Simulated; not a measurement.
# Sb: bands on a fine mesh, and optics

What do the bands imply for light and for carriers? Levels are solved on a fine mesh after the ground state. Runs: cell and atoms relaxed (PAW); reference run (PAW and LAPW).

Program: an electronic-structure code. Level of theory: DFT LDA, frozen-core PAW and all-electron LAPW, scalar-relativistic unless said. These are calculated values, not measurements.

**1. The structure to begin with**

The structure is trigonal, space group R-3m (No. 166). Conventional cell: a = 4.308 Å, b = 4.308 Å, c = 11.274 Å, α = 90.00°, β = 90.00°, γ = 120.00°. Around Sb (site symmetry 3m) lie 3 Sb at 2.91 Å.

As a file:

```cif
data_structure
_symmetry_space_group_name_H-M 'P 1'
_symmetry_Int_Tables_number 1
_cell_length_a 4.5067
_cell_length_b 4.5067
_cell_length_c 4.5067
_cell_angle_alpha 57.110
_cell_angle_beta 57.110
_cell_angle_gamma 57.110
_cell_volume 60.41
loop_
_atom_site_label
_atom_site_type_symbol
_atom_site_fract_x
_atom_site_fract_y
_atom_site_fract_z
_atom_site_occupancy
Sb1 Sb 0.23349 0.23349 0.23349 1
Sb2 Sb 0.76651 0.76651 0.76651 1
```

Cartesian axes are those of the input's lattice vectors. The structure goes back to a database entry.

**2. Cell and atoms relaxed, PAW**

Input file input.yaml:

```yaml
crystal:
  lattice:
    - [2.15420000001, 1.24372794989, 3.758]
    - [-2.15420000001, 1.24372794989, 3.758]
    - [0.0, -2.48745589979, 3.758]
  atoms:
    - { symbol: Sb, position: [0.23349, 0.23349, 0.23349] }
    - { symbol: Sb, position: [0.76651, 0.76651, 0.76651] }
kpoints:
  mp_grid: { grid: [12, 12, 12] }
scf:
  occupations: { method: fermi_dirac, width: 0.05 }
hamiltonian:
  xc: lda
  pseudopotentials: { kind: paw }
relax:
  f_tol: 0.002
  max_steps: 80
  cell: {}
output:
  forces: true
  stress: true
```

Started as:

```
> dft run input.yaml --threads 1 --pin off --max-ram 3072MiB --backend cpu --events-out ev --progress --plain --runs-dir out
```

Log:

```text
Engine: dft
Pseudopotentials: kind: paw
Pseudopotential: Sb, paw, valence charge 15, recommended cutoff 420 eV (normal), Sb.paw
Functional definition: SPW92
  exchange = slater_x
  correlation = pw_c
Crystal: 2 atoms, lattice volume = 60.411 Å³
Basis set: ecut = 420 eV, 1195 PW (Γ)
Bands: 19, of which v1, the nominal top of the filled ones, is band 15 counted from 1 (14 counted from 0)
Symmetry: 12 space group operations
Space group: R-3m (ITA 166), of the structure as read, at distance tolerance 3.9e-5 Å
k-points: 189 of 1728
Non-local potential: Sb, projectors of the file, l = 0: 2, l = 1: 2, l = 2: 2, l = 3: 2
PAW form: soft (Blöchl's): semilocal exchange-correlation on the pseudo side does not see the compensation charge
PAW frozen core: Sb, regenerated for the run's functional, and the local potential with it (the file was generated under x = pbe(κ = 0.804, μ = 0.2195149727645171), c = pbe(β = 0.06672455060314922))
PAW one-centre angular grid: Sb, 590 points (default); XC on 64 Gauss nodes
Initial density: superposition of atomic densities (neutral atoms: chi_scale 0, normalization atom), corrected by the library's trained network
Initial wavefunctions: pseudopotential atomic-orbital guess
Functional: x = slater, c = lda
SCF iter   1: F=—  HF=-12671.637116 eV  |F-HF|=—  |Δ(HF+E_count)|=         —  Δρ=6.55e-3  dr2=1.08e-2  ethr=1.77e-3  ⟨swp⟩=6.3  Hψ=19068  notcnv=0
preconditioner: auto → none  [insulator: Δε(μ)=0.139 eV  Ē_g=8.675 eV  σ=0.050 eV  W_gap=0.57  n_scr=14 (ndim 8)  ℏωp=15.1 eV  f_vac=0.002  D(μ)=0.13/eV (n_scr^D=0)  ε∞_Penn≈4.0]
SCF iter   2: F=—  HF=-12671.631750 eV  |F-HF|=—  |Δ(HF+E_count)|=   5.37e-3  Δρ=2.65e-3  dr2=1.73e-3  ethr=3.58e-5  ⟨swp⟩=2.7  Hψ=8081  notcnv=0
SCF iter   3: F=—  HF=-12671.631266 eV  |F-HF|=—  |Δ(HF+E_count)|=   4.84e-4  Δρ=5.11e-4  dr2=2.22e-4  ethr=5.77e-6  ⟨swp⟩=2.0  Hψ=6264  notcnv=0
SCF iter   4: F=—  HF=-12671.631186 eV  |F-HF|=—  |Δ(HF+E_count)|=   8.06e-5  Δρ=9.61e-5  dr2=3.36e-6  ethr=7.41e-7  ⟨swp⟩=2.0  Hψ=6429  notcnv=0
SCF iter   5: F=—  HF=-12671.631184 eV  |F-HF|=—  |Δ(HF+E_count)|=   1.51e-6  Δρ=2.10e-5  dr2=2.14e-7  ethr=1.12e-8  ⟨swp⟩=2.0  Hψ=6460  notcnv=0
SCF iter   6: F=-12671.631184 eV  HF=-12671.631184 eV  |F-HF|=3.30e-8  |Δ(HF+E_count)|=   5.22e-8  Δρ=7.37e-6  dr2=2.81e-8  ethr=3.33e-10  ⟨swp⟩=5.0  Hψ=13721  notcnv=0
SCF 1 converged in 6 iterations: F = -12671.631184 eV  dr2 = 2.81e-8
relax step   1: F+E_penalty+E_count = -12671.63118410 eV  Δ(F+E_penalty+E_count) = +0.000e0 eV  max|allowed force component| = 4.938e-2 eV/Å  Δτ_max = 0.0000 Å  P = -1.180 GPa  Ω = 60.411 Å³  (6 SCF iters, dr2 threshold 1.00e-7 eV, accepted)
Crystal: 2 atoms, lattice volume = 58.058 Å³
Basis set: ecut = 420 eV, 1141 PW (Γ)
Initial density: handed on by an earlier stage of this run
Initial wavefunctions: those handed on with the density
iter 1 solved again at ethr=1.99e-6 eV; its pass at ethr=3.10e-3 eV (dr2=5.98e-4 eV) is discarded
SCF iter   1: F=—  HF=-12671.639320 eV  |F-HF|=—  |Δ(HF+E_count)|=         —  Δρ=1.15e-3  dr2=5.78e-4  ethr=1.99e-6  ⟨swp⟩=2.9  Hψ=25902  notcnv=0
preconditioner: auto → none  [insulator: Δε(μ)=0.133 eV  Ē_g=8.849 eV  σ=0.050 eV  W_gap=0.57  n_scr=14 (ndim 8)  ℏωp=15.4 eV  f_vac=0.000  D(μ)=0.17/eV (n_scr^D=0)  ε∞_Penn≈4.0]
SCF iter   2: F=—  HF=-12671.639238 eV  |F-HF|=—  |Δ(HF+E_count)|=   8.18e-5  Δρ=5.16e-4  dr2=1.12e-4  ethr=1.93e-6  ⟨swp⟩=2.0  Hψ=6411  notcnv=0
SCF iter   3: F=—  HF=-12671.639235 eV  |F-HF|=—  |Δ(HF+E_count)|=   2.38e-6  Δρ=1.51e-4  dr2=1.60e-5  ethr=3.73e-7  ⟨swp⟩=2.4  Hψ=4290  notcnv=0
iter 4 did not close the SCF: its close was put off for the readings that it lacked (scf_convergence_deferred on its scf_iter line)
SCF iter   4: F=-12671.639231 eV  HF=-12671.639231 eV  |F-HF|=2.06e-9  |Δ(HF+E_count)|=   4.68e-6  Δρ=1.85e-5  dr2=8.22e-8  ethr=5.32e-8  ⟨swp⟩=2.0  Hψ=6423  notcnv=0
iter 5 did not close the SCF: its close was put off for the readings that it lacked (scf_convergence_deferred on its scf_iter line)
SCF iter   5: F=-12671.639231 eV  HF=-12671.639231 eV  |F-HF|=5.91e-10  |Δ(HF+E_count)|=   5.69e-9  Δρ=4.04e-6  dr2=4.17e-9  ethr=2.74e-10  ⟨swp⟩=2.9  Hψ=6571  notcnv=0
SCF iter   6: F=-12671.639231 eV  HF=-12671.639231 eV  |F-HF|=2.00e-11  |Δ(HF+E_count)|=  7.09e-11  Δρ=3.66e-7  dr2=6.11e-11  ethr=1.39e-11  ⟨swp⟩=1.0  Hψ=10776  notcnv=0
SCF 2 converged in 6 iterations: F = -12671.639231 eV  dr2 = 6.11e-11
relax step   2: F+E_penalty+E_count = -12671.63923081 eV  Δ(F+E_penalty+E_count) = -8.047e-3 eV  max|allowed force component| = 8.454e-2 eV/Å  Δτ_max = 0.0178 Å  P = +0.673 GPa  Ω = 58.058 Å³  energy of the carried Pulay correction = +5.438e-4 eV  (6 SCF iters, dr2 threshold 2.00e-7 eV, accepted)
Crystal: 2 atoms, lattice volume = 58.427 Å³
Basis set: ecut = 420 eV, 1153 PW (Γ)
iter 1 solved again at ethr=4.23e-7 eV; its pass at ethr=3.10e-3 eV (dr2=1.27e-4 eV) is discarded
SCF iter   1: F=—  HF=-12671.641808 eV  |F-HF|=—  |Δ(HF+E_count)|=         —  Δρ=4.03e-4  dr2=9.50e-5  ethr=4.23e-7  ⟨swp⟩=3.3  Hψ=24330  notcnv=0
preconditioner: auto → none  [insulator: Δε(μ)=0.129 eV  Ē_g=8.809 eV  σ=0.050 eV  W_gap=0.50  n_scr=14 (ndim 8)  ℏωp=15.4 eV  f_vac=0.001  D(μ)=0.16/eV (n_scr^D=0)  ε∞_Penn≈4.0]
SCF iter   2: F=—  HF=-12671.641787 eV  |F-HF|=—  |Δ(HF+E_count)|=   2.14e-5  Δρ=1.79e-4  dr2=1.52e-5  ethr=3.17e-7  ⟨swp⟩=1.7  Hψ=4225  notcnv=0
SCF iter   3: F=—  HF=-12671.641785 eV  |F-HF|=—  |Δ(HF+E_count)|=   2.14e-6  Δρ=3.14e-5  dr2=5.33e-7  ethr=5.06e-8  ⟨swp⟩=2.4  Hψ=4557  notcnv=0
iter 4 did not close the SCF: its close was put off for the readings that it lacked (scf_convergence_deferred on its scf_iter line)
SCF iter   4: F=-12671.641784 eV  HF=-12671.641784 eV  |F-HF|=3.89e-9  |Δ(HF+E_count)|=   1.41e-7  Δρ=1.04e-5  dr2=2.92e-8  ethr=1.78e-9  ⟨swp⟩=2.0  Hψ=6429  notcnv=0
iter 5 did not close the SCF: its close was put off for the readings that it lacked (scf_convergence_deferred on its scf_iter line)
SCF iter   5: F=-12671.641784 eV  HF=-12671.641784 eV  |F-HF|=8.60e-10  |Δ(HF+E_count)|=   2.93e-9  Δρ=1.80e-6  dr2=1.62e-9  ethr=9.73e-11  ⟨swp⟩=2.0  Hψ=6378  notcnv=0
SCF iter   6: F=-12671.641784 eV  HF=-12671.641784 eV  |F-HF|=1.09e-11  |Δ(HF+E_count)|=  1.98e-10  Δρ=1.41e-7  dr2=6.73e-12  ethr=5.39e-12  ⟨swp⟩=1.0  Hψ=10811  notcnv=0
SCF 3 converged in 6 iterations: F = -12671.641784 eV  dr2 = 6.73e-12
relax step   3: F+E_penalty+E_count = -12671.64178436 eV  Δ(F+E_penalty+E_count) = -2.554e-3 eV  max|allowed force component| = 2.556e-2 eV/Å  Δτ_max = 0.0046 Å  P = +0.088 GPa  Ω = 58.427 Å³  energy of the carried Pulay correction = +4.571e-4 eV  (6 SCF iters, dr2 threshold 2.00e-7 eV, accepted)
Crystal: 2 atoms, lattice volume = 58.352 Å³
iter 1 solved again at ethr=1.28e-7 eV; its pass at ethr=3.10e-3 eV (dr2=3.83e-5 eV) is discarded
SCF iter   1: F=—  HF=-12671.642243 eV  |F-HF|=—  |Δ(HF+E_count)|=         —  Δρ=3.01e-4  dr2=4.06e-5  ethr=1.28e-7  ⟨swp⟩=3.0  Hψ=24443  notcnv=0
preconditioner: auto → Kerker (q_TF=auto, 2.442 Å⁻¹)  [metal: Δε(μ)=0.133 eV  Ē_g=8.810 eV  σ=0.050 eV  W_gap=0.44  n_scr=14 (ndim 8)  ℏωp=15.4 eV  f_vac=0.000  D(μ)=0.16/eV (n_scr^D=0)]
SCF iter   2: F=—  HF=-12671.642237 eV  |F-HF|=—  |Δ(HF+E_count)|=   6.72e-6  Δρ=1.82e-4  dr2=1.66e-5  ethr=1.28e-7  ⟨swp⟩=1.0  Hψ=3591  notcnv=0
SCF iter   3: F=—  HF=-12671.642233 eV  |F-HF|=—  |Δ(HF+E_count)|=   3.92e-6  Δρ=2.41e-5  dr2=7.16e-7  ethr=5.52e-8  ⟨swp⟩=2.8  Hψ=5868  notcnv=0
SCF iter   4: F=-12671.642233 eV  HF=-12671.642233 eV  |F-HF|=1.97e-8  |Δ(HF+E_count)|=   2.02e-7  Δρ=6.86e-6  dr2=4.92e-8  ethr=3.13e-10  ⟨swp⟩=3.9  Hψ=14502  notcnv=0
SCF 4 converged in 4 iterations: F = -12671.642233 eV  dr2 = 4.92e-8
relax step   4: F+E_penalty+E_count = -12671.64223263 eV  Δ(F+E_penalty+E_count) = -4.483e-4 eV  max|allowed force component| = 8.293e-3 eV/Å  Δτ_max = 0.0042 Å  P = +0.008 GPa  Ω = 58.352 Å³  energy of the carried Pulay correction = +4.748e-4 eV  (4 SCF iters, dr2 threshold 9.38e-8 eV, accepted)
Crystal: 2 atoms, lattice volume = 58.337 Å³
iter 1 solved again at ethr=4.30e-9 eV; its pass at ethr=3.10e-3 eV (dr2=1.29e-6 eV) is discarded
SCF iter   1: F=—  HF=-12671.642244 eV  |F-HF|=—  |Δ(HF+E_count)|=         —  Δρ=5.33e-5  dr2=1.50e-6  ethr=4.30e-9  ⟨swp⟩=3.4  Hψ=21738  notcnv=0
SCF iter   2: F=—  HF=-12671.642244 eV  |F-HF|=—  |Δ(HF+E_count)|=   2.93e-7  Δρ=3.19e-5  dr2=5.29e-7  ethr=4.30e-9  ⟨swp⟩=1.0  Hψ=3591  notcnv=0
SCF iter   3: F=—  HF=-12671.642244 eV  |F-HF|=—  |Δ(HF+E_count)|=   1.47e-7  Δρ=4.87e-6  dr2=2.15e-8  ethr=1.76e-9  ⟨swp⟩=2.6  Hψ=5652  notcnv=0
SCF iter   4: F=-12671.642244 eV  HF=-12671.642244 eV  |F-HF|=6.17e-10  |Δ(HF+E_count)|=   6.39e-9  Δρ=1.82e-6  dr2=2.80e-9  ethr=1.43e-11  ⟨swp⟩=5.0  Hψ=13558  notcnv=0
SCF 5 converged in 4 iterations: F = -12671.642244 eV  dr2 = 2.80e-9
relax step   5: F+E_penalty+E_count = -12671.64224393 eV  Δ(F+E_penalty+E_count) = -1.130e-5 eV  max|allowed force component| = 2.795e-3 eV/Å  Δτ_max = 0.0013 Å  P = -0.005 GPa  Ω = 58.337 Å³  energy of the carried Pulay correction = +4.782e-4 eV  (4 SCF iters, dr2 threshold 4.30e-9 eV, accepted)
Crystal: 2 atoms, lattice volume = 58.339 Å³
iter 1 solved again at ethr=2.83e-10 eV; its pass at ethr=3.10e-3 eV (dr2=8.50e-8 eV) is discarded
SCF iter   1: F=—  HF=-12671.642245 eV  |F-HF|=—  |Δ(HF+E_count)|=         —  Δρ=1.37e-5  dr2=9.45e-8  ethr=2.83e-10  ⟨swp⟩=3.0  Hψ=21287  notcnv=0
SCF iter   2: F=—  HF=-12671.642245 eV  |F-HF|=—  |Δ(HF+E_count)|=   1.70e-8  Δρ=8.08e-6  dr2=3.06e-8  ethr=2.83e-10  ⟨swp⟩=1.2  Hψ=3944  notcnv=0
SCF iter   3: F=—  HF=-12671.642245 eV  |F-HF|=—  |Δ(HF+E_count)|=   6.75e-9  Δρ=1.16e-6  dr2=9.72e-10  ethr=1.02e-10  ⟨swp⟩=2.7  Hψ=5902  notcnv=0
SCF iter   4: F=-12671.642245 eV  HF=-12671.642245 eV  |F-HF|=0.00e0  |Δ(HF+E_count)|=  2.20e-10  Δρ=3.77e-7  dr2=7.17e-11  ethr=1.63e-12  ⟨swp⟩=4.5  Hψ=12647  notcnv=0
SCF 6 converged in 4 iterations: F = -12671.642245 eV  dr2 = 7.17e-11
relax step   6: F+E_penalty+E_count = -12671.64224453 eV  Δ(F+E_penalty+E_count) = -6.053e-7 eV  max|allowed force component| = 3.178e-5 eV/Å  Δτ_max = 0.0003 Å  P = -0.000 GPa  Ω = 58.339 Å³  energy of the carried Pulay correction = +4.778e-4 eV  (4 SCF iters, dr2 threshold 4.88e-10 eV, accepted)
Initial wavefunctions: pseudopotential atomic-orbital guess (no wavefunctions were taken with the density)
iter 1 solved again at ethr=5.17e-7 eV; its pass at ethr=3.10e-3 eV (dr2=1.55e-4 eV) is discarded
SCF iter   1: F=—  HF=-12671.641758 eV  |F-HF|=—  |Δ(HF+E_count)|=         —  Δρ=4.00e-5  dr2=1.15e-7  ethr=5.17e-7  ⟨swp⟩=2.8  Hψ=27328  notcnv=0
eigensolver tolerance schedule: the retry pair's looser diagonalisation over-reported the residual by 1345.75 of it (diagonalisation noise at 0.29 of the residual, at the tolerance the schedule requests for it); recorded, not acted on — ethr = c·dr2/N_el stays at c = 1.0e-1
SCF iter   2: F=—  HF=-12671.641758 eV  |F-HF|=—  |Δ(HF+E_count)|=   2.05e-7  Δρ=2.14e-5  dr2=3.44e-8  ethr=3.84e-10  ⟨swp⟩=2.5  Hψ=6462  notcnv=0
SCF iter   3: F=—  HF=-12671.641758 eV  |F-HF|=—  |Δ(HF+E_count)|=   2.45e-8  Δρ=1.30e-6  dr2=4.70e-10  ethr=1.15e-10  ⟨swp⟩=2.3  Hψ=5845  notcnv=0
SCF iter   4: F=—  HF=-12671.641758 eV  |F-HF|=—  |Δ(HF+E_count)|=  2.18e-10  Δρ=6.45e-7  dr2=1.19e-10  ethr=1.57e-12  ⟨swp⟩=2.0  Hψ=6142  notcnv=0
SCF iter   5: F=-12671.641758 eV  HF=-12671.641758 eV  |F-HF|=3.64e-12  |Δ(HF+E_count)|=  2.91e-11  Δρ=9.30e-8  dr2=5.39e-12  ethr=1.00e-12  ⟨swp⟩=4.5  Hψ=17382  notcnv=0
SCF 7 converged in 5 iterations: F = -12671.641758 eV  dr2 = 5.39e-12
relax step   7: F+E_penalty+E_count = -12671.64175801 eV  Δ(F+E_penalty+E_count) = +4.865e-4 eV  max|allowed force component| = 6.680e-5 eV/Å  Δτ_max = 0.0000 Å  P = +0.001 GPa  Ω = 58.339 Å³  stress off target by 2.32e-3 GPa  SCF on the basis re-selected at this cell (its energy is not comparable with the rows above)  (5 SCF iters)
basis re-selected at this cell: Δ(F+E_penalty+E_count) = +4.865e-4 eV, ΔP = +0.001 GPa vs the last step (what re-selecting the basis moved, of the pressure what is left beyond the Pulay correction that the steps carried, after the strain that the cell walked since its last selection, with what the two solves' SCF thresholds leave and, on support functions, any second-order correction that the steps lacked; it is no measure of the basis error at this ecutwfc). The dense FFT grid was sized anew with the basis: this SCF ran on 30×30×30 points, the steps before it on 32×32×32, so part of this shift can come from that change (see relax.cell in the input reference). This SCF's stress stands 2.32e-3 GPa from its target on what of the cell is left free (relax.cell.stress_tol is 5.00e-2 GPa) and its largest allowed force component is 6.68e-5 eV/Å (relax.f_tol is 2.00e-3 eV/Å): within both
SCF converged after 5 iterations
Free energy (F): -12671.641758 eV
Harris-Foulkes:  -12671.641758 eV  (|F-HF|=3.64e-12)
Internal energy: -12671.640184 eV  (E = F + TS)
E sigma→0 (E₀):  -12671.640971 eV
Entropy (-TS):   -0.001574 eV (-0.787 meV/atom)
Fermi energy:    10.193918 eV
--- Per-component energies (eV) ---
  E_band       = -331.902944
  E_kinetic    = 417.614475
  E_local      = -3141.487915  (includes V_loc(G=0)·N_el)
  E_nonlocal   = 732.726120
  E_hartree    = 1422.526994
  E_xc         = -276.438456
  E_vxc        = -195.550933  (∫ρ·V_xc dr)
  E_paw        = -8853.045761  (= ΣΔE_a)
  E_vpaw       = -990.258597  (= ΣTr[D̂ρ^β])
  E_aug_tail   = -0.000004  (compensation charges beyond the density's cutoff)
  E_ewald      = -2974.653285
  E_core_change = 1.117647  (= ΣΔE_core)
  E_smearing   = -0.001574  (= −TS)
  E_closure    = -0.000000  (closes the sum)
  Σ components = -12671.641758   (vs F -12671.641758, Δ=0.00e0)
--- Forces (eV/Å), atoms counted from 1 ---
  atom   1  Sb     0.00000000     0.00000000     0.00006680
  atom   2  Sb     0.00000000    -0.00000000    -0.00006680
  max |Σ_I F_I| component: 1.16e-18 eV/Å
--- Stress (GPa, compression-positive) ---
        0.002315      -0.000000       0.000000
       -0.000000       0.002315       0.000000
        0.000000       0.000000      -0.001194
  P = ⅓ Tr σ = 0.0011 GPa (0.011 kbar)
--- Relaxed structure (6 steps of the walk, 6 accepted, 1 SCFs on fresh bases) ---
  F+E_penalty+E_count = -12671.64175801 eV   max|allowed force component| = 6.680e-5 eV/Å   (the final SCF, on the basis selected at the relaxed cell)
  cell:  # Å, volume = 58.3390 Å³
    - [2.146940520777003, 1.2395366876030975, 3.6536588210896435]
    - [-2.146940520777003, 1.2395366876030975, 3.6536588210896435]
    - [5.8478347459312455e-33, -2.4790733752110565, 3.6536588210879946]
  atoms:
    - { symbol: Sb, position: [0.2359433371746937, 0.2359433371746937, 0.23594333717469365] }
    - { symbol: Sb, position: [0.7640566628253065, 0.7640566628253065, 0.7640566628253064] }
```

It took 67 s on 1 thread of Arm Neoverse V1, shared host; peak memory 0.45 GiB.

The steps of the relaxation:

```csv
step,energy from step 1 (eV/cell),largest force component (eV/Å),pressure (GPa),volume (Å³)
1,0.0000,0.0494,-1.18,60.41
2,-0.0080,0.0845,0.67,58.06
3,-0.0106,0.0256,0.09,58.43
4,-0.0110,0.0083,0.01,58.35
5,-0.0111,0.0028,0.00,58.34
6,-0.0111,0.0000,0.00,58.34
7,-0.0106,0.0001,0.00,58.34
```

Step 1 is the start. Step 7 repeats the geometry before on a plane-wave basis chosen anew for that cell, so the energy can jump there without any move; the table keeps such jumps.

| input's cell | before | after | change |
| --- | --- | --- | --- |
| a (Å) | 4.507 | 4.415 | -2.0 % |
| b (Å) | 4.507 | 4.415 | -2.0 % |
| c (Å) | 4.507 | 4.415 | -2.0 % |
| α (°) | 57.11 | 58.19 | +1.08° |
| β (°) | 57.11 | 58.19 | +1.08° |
| γ (°) | 57.11 | 58.19 | +1.08° |
| volume (Å³/atom) | 30.21 | 29.17 | -3.4 % |

The largest move, 0.03 Å, apart from the change of the cell, is shared by several atoms, Sb1 among them.

(Continued in part 2 of 2.)
